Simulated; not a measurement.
**CH7ClOSi2: a spread of methods and bases**

Aim: run CH7ClOSi2 under a spread of inputs, and see what each costs and gives.

The runs use an electronic-structure code, Gaussian basis; the settings change from run to run.

## 1. The relaxed structure

The structure was relaxed beforehand with PBE0-D4 in a triple-zeta def2 set.

12 atoms, charge 0, spin multiplicity 1.

Atoms are counted from 1 here; the program's logs count them from 0.

Bond lengths: C1–Si2 1.873 Å, C1–H6 1.092 Å, C1–H7 1.092 Å, C1–H8 1.092 Å, Si2–Si3 2.336 Å, Si2–H9 1.490 Å, Si2–H10 1.490 Å, Si3–O4 1.642 Å, Si3–Cl5 2.074 Å, Si3–H11 1.487 Å, O4–H12 0.959 Å. Angles: Si2–C1–H6 110.8°, Si2–C1–H7 110.4°, Si2–C1–H8 110.4°, H6–C1–H7 108.4°, H6–C1–H8 108.5°, H7–C1–H8 108.2°, C1–Si2–Si3 109.8°, C1–Si2–H9 111.3°, C1–Si2–H10 111.3°, Si3–Si2–H9 108.9°, Si3–Si2–H10 107.4°, H9–Si2–H10 107.9°, Si2–Si3–O4 107.3°, Si2–Si3–Cl5 108.2°, Si2–Si3–H11 116.2°, O4–Si3–Cl5 109.9°, O4–Si3–H11 110.8°, Cl5–Si3–H11 104.4° and more.

Coordinates:

```xyz
12

C    -1.5209   -0.7363   -0.8684
Si   -0.1831   -1.0564    0.4021
Si    1.1081    0.8681    0.6959
O     1.7801    1.2333   -0.7576
Cl   -0.1493    2.4044    1.2976
H    -2.1490   -1.6197   -1.0017
H    -2.1553    0.0941   -0.5518
H    -1.0772   -0.4787   -1.8321
H     0.7065   -2.1756   -0.0174
H    -0.7669   -1.4062    1.7271
H     2.1486    0.8044    1.7567
H     2.3356    2.0132   -0.8166
```

## 2. B3LYP/def2-SVP

Set apart from the defaults: density fitting with cc-pVTZ-jkfit, D4 dispersion, high accuracy.

The input, in.yaml:

```yaml
crystal:
  periodic: [false, false, false]
  atoms:
    - {symbol: C, position_ang: [-1.520926, -0.736321, -0.868351]}
    - {symbol: Si, position_ang: [-0.183091, -1.056376, 0.402119]}
    - {symbol: Si, position_ang: [1.108103, 0.868116, 0.695924]}
    - {symbol: O, position_ang: [1.780083, 1.233346, -0.757578]}
    - {symbol: Cl, position_ang: [-0.149347, 2.404416, 1.297576]}
    - {symbol: H, position_ang: [-2.148997, -1.619672, -1.001673]}
    - {symbol: H, position_ang: [-2.155339, 0.094117, -0.551811]}
    - {symbol: H, position_ang: [-1.077177, -0.478721, -1.832090]}
    - {symbol: H, position_ang: [0.706522, -2.175565, -0.017350]}
    - {symbol: H, position_ang: [-0.766936, -1.406175, 1.727082]}
    - {symbol: H, position_ang: [2.148646, 0.804417, 1.756680]}
    - {symbol: H, position_ang: [2.335558, 2.013216, -0.816629]}
basis:
  gaussian: {orbitals: def2-SVP, fitting: {mean_field: cc-pVTZ-jkfit}}
hamiltonian: {xc: {name: B3LYP}, dispersion: d4}
accuracy: high
```

Launch:

```bash
$ dft run in.yaml --threads 4 --pin off --events-out ev --progress --plain --max-ram 10444MiB
```

The log of the run:

```text
Functional definition: B3LYP
  name "B3LYP"
  cite "Stephens, Devlin, Chabalowski & Frisch, J. Phys. Chem. 98, 11623 (1994) doi:10.1021/j100096a001"
  cite "Becke, Phys. Rev. A 38, 3098 (1988) doi:10.1103/PhysRevA.38.3098"
  cite "Lee, Yang & Parr, Phys. Rev. B 37, 785 (1988) doi:10.1103/PhysRevB.37.785"
  cite "Vosko, Wilk & Nusair, Can. J. Phys. 58, 1200 (1980) doi:10.1139/p80-159"
  parameter a0 = 0.2
  parameter ax = 0.72
  parameter ac = 0.81
  exchange = (1 - a0 - ax)*slater_x + ax*b88_x + a0*exact_x
  correlation = (1 - ac)*vwn_rpa_c + ac*lyp_c
731 factors; integrals over basis functions are off by at most 1.2e-1 eV
mean field evaluation 1: about -31460.3118 eV, gradient 6.5e1 eV
mean field evaluation 2: about -31447.0052 eV, gradient 1.0e2 eV
mean field evaluation 4: about -31468.9086 eV, gradient 5.0e0 eV
mean field evaluation 8: about -31468.9653 eV, gradient 3.4e-2 eV
mean field evaluation 16: about -31468.9653 eV, gradient 8.6e-7 eV
mean field -31468.96531208 eV, -1156.4631447882 hartree, gradient 4.9e-9 eV, S^2 0.000000; 0 other end points of the search recorded, 0 dependent functions left out
reference -31468.96535921 eV, -1156.4631465202 hartree; 33, 33 occupied and 84, 84 virtual orbitals, 731 factors
Total energy: -31469.45647849 eV, -1156.4811948206 hartree
```

Run time: 2.5 s. Hardware: 4 threads of Arm Neoverse V2, shared host.

## 3. PBE/aug-cc-pVTZ

This run has charge -1, multiplicity 2, atoms shaken by 0.03 Å.

The input, in.yaml:

```yaml
crystal:
  periodic: [false, false, false]
  atoms:
    - {symbol: C, position_ang: [-1.493783, -0.725841, -0.833585]}
    - {symbol: Si, position_ang: [-0.195934, -1.045310, 0.347136]}
    - {symbol: Si, position_ang: [1.109544, 0.882940, 0.676036]}
    - {symbol: O, position_ang: [1.790129, 1.246334, -0.778565]}
    - {symbol: Cl, position_ang: [-0.169034, 2.381790, 1.288573]}
    - {symbol: H, position_ang: [-2.207268, -1.598176, -1.020189]}
    - {symbol: H, position_ang: [-2.127886, 0.050649, -0.572857]}
    - {symbol: H, position_ang: [-1.094138, -0.542226, -1.848282]}
    - {symbol: H, position_ang: [0.758046, -2.144636, -0.027182]}
    - {symbol: H, position_ang: [-0.857008, -1.369372, 1.727945]}
    - {symbol: H, position_ang: [2.138613, 0.806261, 1.762842]}
    - {symbol: H, position_ang: [2.347884, 2.041276, -0.835787]}
basis:
  gaussian: {orbitals: aug-cc-pVTZ}
total_charge: -1
magnetization: {spin_polarized: true, initial_magnetization: 1}
hamiltonian: {xc: {name: PBE}}
```

Same command.

The log of the run:

```text
Functional definition: PBE
  name "PBE"
  cite "Perdew, Burke & Ernzerhof, Phys. Rev. Lett. 77, 3865 (1996) doi:10.1103/PhysRevLett.77.3865"
  parent pbe
  parameter kappa = 0.804
  parameter beta = 0.06672455060314922
  exchange = pbe_x(kappa = kappa, mu = beta*pi^2/3)
  correlation = pbe_c(beta = beta)
1876 factors; their error is unknown
mean field evaluation 1: about -31452.2316 eV, gradient 5.0e1 eV
mean field evaluation 2: about -31414.7077 eV, gradient 9.7e1 eV
mean field evaluation 4: about -31463.4682 eV, gradient 1.2e1 eV
mean field evaluation 8: about -31464.0357 eV, gradient 2.5e-1 eV
mean field evaluation 16: about -31463.9961 eV, gradient 3.6e-3 eV
mean field evaluation 32: about -31463.9961 eV, gradient 1.1e-5 eV
mean field evaluation 64: about -31463.7797 eV, gradient 4.3e-6 eV
mean field -31463.99608415 eV, -1156.2805290299 hartree, gradient 1.1e-5 eV, S^2 0.750275; 10 other end points of the search recorded, 0 dependent functions left out
reference -31463.99613558 eV, -1156.2805309201 hartree; 34, 33 occupied and 369, 370 virtual orbitals, 1876 factors
Total energy: -31463.99613558 eV, -1156.2805309201 hartree
```

It took 58 s on 4 threads of Arm Neoverse V2, shared host; peak memory 2.7 GiB.

⟨S²⟩ 0.750.

## 4. SPW92/6-31G

Options: atoms shaken by 0.03 Å, the search for lower states set to light.

The input, in.yaml:

```yaml
crystal:
  periodic: [false, false, false]
  atoms:
    - {symbol: C, position_ang: [-1.555260, -0.775170, -0.815795]}
    - {symbol: Si, position_ang: [-0.214775, -0.998206, 0.331894]}
    - {symbol: Si, position_ang: [1.125081, 0.868579, 0.700187]}
    - {symbol: O, position_ang: [1.787638, 1.209961, -0.818443]}
    - {symbol: Cl, position_ang: [-0.145889, 2.416276, 1.291872]}
    - {symbol: H, position_ang: [-2.136855, -1.655670, -0.973151]}
    - {symbol: H, position_ang: [-2.166784, 0.096141, -0.596003]}
    - {symbol: H, position_ang: [-1.090911, -0.515042, -1.890286]}
    - {symbol: H, position_ang: [0.712322, -2.189936, -0.006465]}
    - {symbol: H, position_ang: [-0.838172, -1.364978, 1.726110]}
    - {symbol: H, position_ang: [2.221280, 0.825219, 1.741613]}
    - {symbol: H, position_ang: [2.354232, 2.024146, -0.804650]}
basis:
  gaussian: {orbitals: 6-31G}
hamiltonian: {xc: {name: SPW92}}
scf: {lower_state_search: light}
output: {forces: true}
```

The command is unchanged.

The log of the run:

```text
Functional definition: SPW92
  name "SPW92"
  cite "Dirac, Proc. Camb. Phil. Soc. 26, 376 (1930) doi:10.1017/S0305004100016108"
  cite "Slater, Phys. Rev. 81, 385 (1951) doi:10.1103/PhysRev.81.385"
  cite "Perdew & Wang, Phys. Rev. B 45, 13244 (1992) doi:10.1103/PhysRevB.45.13244"
  exchange = slater_x
  correlation = pw_c
846 factors; integrals over basis functions are off by at most 2.2e-4 eV
mean field evaluation 1: about -31332.5556 eV, gradient 7.3e1 eV
mean field evaluation 2: about -31277.4130 eV, gradient 1.7e2 eV
mean field evaluation 4: about -31343.3303 eV, gradient 1.3e1 eV
mean field evaluation 8: about -31343.7075 eV, gradient 7.0e-1 eV
mean field evaluation 16: about -31343.7088 eV, gradient 2.3e-5 eV
mean field -31343.70875675 eV, -1151.8600512818 hartree, gradient 2.5e-5 eV, S^2 0.000000; 0 other end points of the search recorded, 0 dependent functions left out
the calculation of the forces begins
reference -31343.70879235 eV, -1151.8600525899 hartree; 33, 33 occupied and 38, 38 virtual orbitals, 846 factors
Total energy: -31343.70879235 eV, -1151.8600525899 hartree
Atom 0 at    -1.555260    -0.775170    -0.815795 Å, force     0.541928     1.766978    -4.096231 eV/Å
Atom 1 at    -0.214775    -0.998206     0.331894 Å, force     1.654889    -1.246322     2.582959 eV/Å
Atom 2 at     1.125081     0.868579     0.700187 Å, force     0.059982    -1.873975     0.315115 eV/Å
Atom 3 at     1.787638     1.209961    -0.818443 Å, force     0.682377     0.759812    -0.629369 eV/Å
Atom 4 at    -0.145889     2.416276     1.291872 Å, force    -1.041042     1.404064     0.569349 eV/Å
Atom 5 at    -2.136855    -1.655670    -0.973151 Å, force    -0.841666    -0.984993     0.028960 eV/Å
Atom 6 at    -2.166784     0.096141    -0.596003 Å, force    -0.513487     0.269293     0.301052 eV/Å
Atom 7 at    -1.090911    -0.515042    -1.890286 Å, force    -0.828425    -0.500954     1.874450 eV/Å
Atom 8 at     0.712322    -2.189936    -0.006465 Å, force    -0.255135     0.363823    -0.006748 eV/Å
Atom 9 at    -0.838172    -1.364978     1.726110 Å, force     0.387479     0.200386    -0.504933 eV/Å
Atom 10 at     2.221280     0.825219     1.741613 Å, force     0.037145    -0.037166     0.149183 eV/Å
Atom 11 at     2.354232     2.024146    -0.804650 Å, force     0.115957    -0.120945    -0.583787 eV/Å
Dipole moment:     0.203089    -0.121038    -0.130018 e Å
```

Wall time 0.8 s (4 threads of Arm Neoverse V2, shared host).

Largest force 4.494 eV/Å, dipole 1.30 D.

## 5. BLYP/def2-SVPD

Options: multiplicity 3, high accuracy.

The input, in.yaml:

```yaml
crystal:
  periodic: [false, false, false]
  atoms:
    - {symbol: C, position_ang: [-1.520926, -0.736321, -0.868351]}
    - {symbol: Si, position_ang: [-0.183091, -1.056376, 0.402119]}
    - {symbol: Si, position_ang: [1.108103, 0.868116, 0.695924]}
    - {symbol: O, position_ang: [1.780083, 1.233346, -0.757578]}
    - {symbol: Cl, position_ang: [-0.149347, 2.404416, 1.297576]}
    - {symbol: H, position_ang: [-2.148997, -1.619672, -1.001673]}
    - {symbol: H, position_ang: [-2.155339, 0.094117, -0.551811]}
    - {symbol: H, position_ang: [-1.077177, -0.478721, -1.832090]}
    - {symbol: H, position_ang: [0.706522, -2.175565, -0.017350]}
    - {symbol: H, position_ang: [-0.766936, -1.406175, 1.727082]}
    - {symbol: H, position_ang: [2.148646, 0.804417, 1.756680]}
    - {symbol: H, position_ang: [2.335558, 2.013216, -0.816629]}
basis:
  gaussian: {orbitals: def2-SVPD}
magnetization: {spin_polarized: true, initial_magnetization: 2}
hamiltonian: {xc: {name: BLYP}}
accuracy: high
```

Launched as before.

The log of the run:

```text
Functional definition: BLYP
  name "BLYP"
  cite "Becke, Phys. Rev. A 38, 3098 (1988) doi:10.1103/PhysRevA.38.3098"
  cite "Lee, Yang & Parr, Phys. Rev. B 37, 785 (1988) doi:10.1103/PhysRevB.37.785"
  parameter beta = 0.0042
  parameter a = 0.04918
  parameter b = 0.132
  parameter c = 0.2533
  parameter d = 0.349
  exchange = b88_x(beta = beta)
  correlation = lyp_c(a = a, b = b, c = c, d = d)
3387 factors; integrals over basis functions are off by at most 3.8e-9 eV
mean field evaluation 1: about -31444.8861 eV, gradient 6.0e1 eV
mean field evaluation 2: about -31339.9632 eV, gradient 1.5e2 eV
mean field evaluation 4: about -31451.6461 eV, gradient 3.8e1 eV
mean field evaluation 8: about -31460.8505 eV, gradient 1.6e0 eV
mean field evaluation 16: about -31460.8627 eV, gradient 1.4e-2 eV
mean field evaluation 32: about -31460.8627 eV, gradient 8.2e-7 eV
mean field evaluation 64: about -31460.8116 eV, gradient 3.8e-1 eV
mean field evaluation 96: about -31460.1934 eV, gradient 1.9e0 eV
mean field -31460.86267608 eV, -1156.1653784074 hartree, gradient 6.3e-8 eV, S^2 2.002096; 6 other end points of the search recorded, 0 dependent functions left out
reference -31460.86274204 eV, -1156.1653808312 hartree; 34, 32 occupied and 140, 142 virtual orbitals, 3387 factors
Total energy: -31460.86274204 eV, -1156.1653808312 hartree
```

Run time: 27 s. Hardware: 4 threads of Arm Neoverse V2, shared host; peak memory 0.99 GiB.

⟨S²⟩ 2.002.

## 6. r2SCANh/aug-pcseg-2

This run has atoms shaken by 0.08 Å, finite nuclei, the search for lower states set to full.

The input, in.yaml:

```yaml
crystal:
  periodic: [false, false, false]
  atoms:
    - {symbol: C, position_ang: [-1.452776, -0.623468, -0.951603]}
    - {symbol: Si, position_ang: [-0.278945, -1.011456, 0.340288]}
    - {symbol: Si, position_ang: [0.980482, 0.823446, 0.609659]}
    - {symbol: O, position_ang: [1.633945, 1.336319, -0.877671]}
    - {symbol: Cl, position_ang: [-0.105972, 2.351407, 1.526715]}
    - {symbol: H, position_ang: [-2.137979, -1.582835, -1.030277]}
    - {symbol: H, position_ang: [-2.042116, 0.235059, -0.552582]}
    - {symbol: H, position_ang: [-1.005451, -0.601775, -1.893375]}
    - {symbol: H, position_ang: [0.727781, -2.057853, -0.052742]}
    - {symbol: H, position_ang: [-0.787765, -1.396929, 1.568551]}
    - {symbol: H, position_ang: [2.188452, 0.952112, 1.795386]}
    - {symbol: H, position_ang: [2.370213, 2.045196, -0.959795]}
basis:
  gaussian: {orbitals: aug-pcseg-2, nuclear_model: gaussian}
hamiltonian: {xc: {name: r2SCANh}}
scf: {lower_state_search: full}
output: {forces: true}
```

The command is unchanged.

The log of the run:

```text
Functional definition: r2SCANh
  name "r2SCANh"
  cite "Bursch, Neugebauer, Ehlert & Grimme, J. Chem. Phys. 156, 134105 (2022) doi:10.1063/5.0086040"
  cite "Furness, Kaplan, Ning, Perdew & Sun, J. Phys. Chem. Lett. 11, 8208 (2020) doi:10.1021/acs.jpclett.0c02405"
  cite "Furness, Kaplan, Ning, Perdew & Sun, J. Phys. Chem. Lett. 11, 9248 (2020) doi:10.1021/acs.jpclett.0c03077"
  parent r2scan
  parameter a = 0.1
  parameter k0 = 0.174
  parameter k1 = 0.065
  parameter a1 = 4.9479
  exchange = (1 - a)*r2scan_x(k0 = k0, k1 = k1, a1 = a1) + a*exact_x
  correlation = r2scan_c
1817 factors; their error is unknown
mean field evaluation 1: about -31465.2139 eV, gradient 7.5e1 eV
mean field evaluation 2: about -31442.4256 eV, gradient 1.2e2 eV
mean field evaluation 4: about -31476.2274 eV, gradient 7.5e0 eV
mean field evaluation 8: about -31476.3529 eV, gradient 1.6e-1 eV
mean field evaluation 16: about -31476.3846 eV, gradient 3.6e-4 eV
mean field -31476.38456197 eV, -1156.7357971926 hartree, gradient 4.1e-5 eV, S^2 0.000000; 0 other end points of the search recorded, 0 dependent functions left out
the calculation of the forces begins
reference -31476.38458889 eV, -1156.7357981819 hartree; 33, 33 occupied and 370, 370 virtual orbitals, 1817 factors
Total energy: -31476.38458889 eV, -1156.7357981819 hartree
Atom 0 at    -1.452776    -0.623468    -0.951603 Å, force    -3.370663    -2.168752     1.156592 eV/Å
Atom 1 at    -0.278945    -1.011456     0.340288 Å, force     2.258773    -0.859976    -1.114332 eV/Å
Atom 2 at     0.980482     0.823446     0.609659 Å, force     3.647514     2.686437     1.107269 eV/Å
Atom 3 at     1.633945     1.336319    -0.877671 Å, force     1.075877     1.090310     0.823431 eV/Å
Atom 4 at    -0.105972     2.351407     1.526715 Å, force    -0.487845     0.043875    -0.345750 eV/Å
Atom 5 at    -2.137979    -1.582835    -1.030277 Å, force     0.888339     1.992479     0.267036 eV/Å
Atom 6 at    -2.042116     0.235059    -0.552582 Å, force     0.252610    -0.518580    -1.134386 eV/Å
Atom 7 at    -1.005451    -0.601775    -1.893375 Å, force     0.594342     0.943555    -1.479220 eV/Å
Atom 8 at     0.727781    -2.057853    -0.052742 Å, force    -0.272205     0.078627    -0.014999 eV/Å
Atom 9 at    -0.787765    -1.396929     1.568551 Å, force    -0.995339    -0.467627     1.899109 eV/Å
Atom 10 at     2.188452     0.952112     1.795386 Å, force    -1.393651    -0.785470    -1.801950 eV/Å
Atom 11 at     2.370213     2.045196    -0.959795 Å, force    -2.197753    -2.034877     0.637200 eV/Å
Dipole moment:    -0.058658    -0.275626    -0.281825 e Å
```

Wall time 23 s (4 threads of Arm Neoverse V2, shared host); peak memory 2.1 GiB.

Largest force 4.663 eV/Å, dipole 1.91 D.

(Continued in part 2 of 2.)
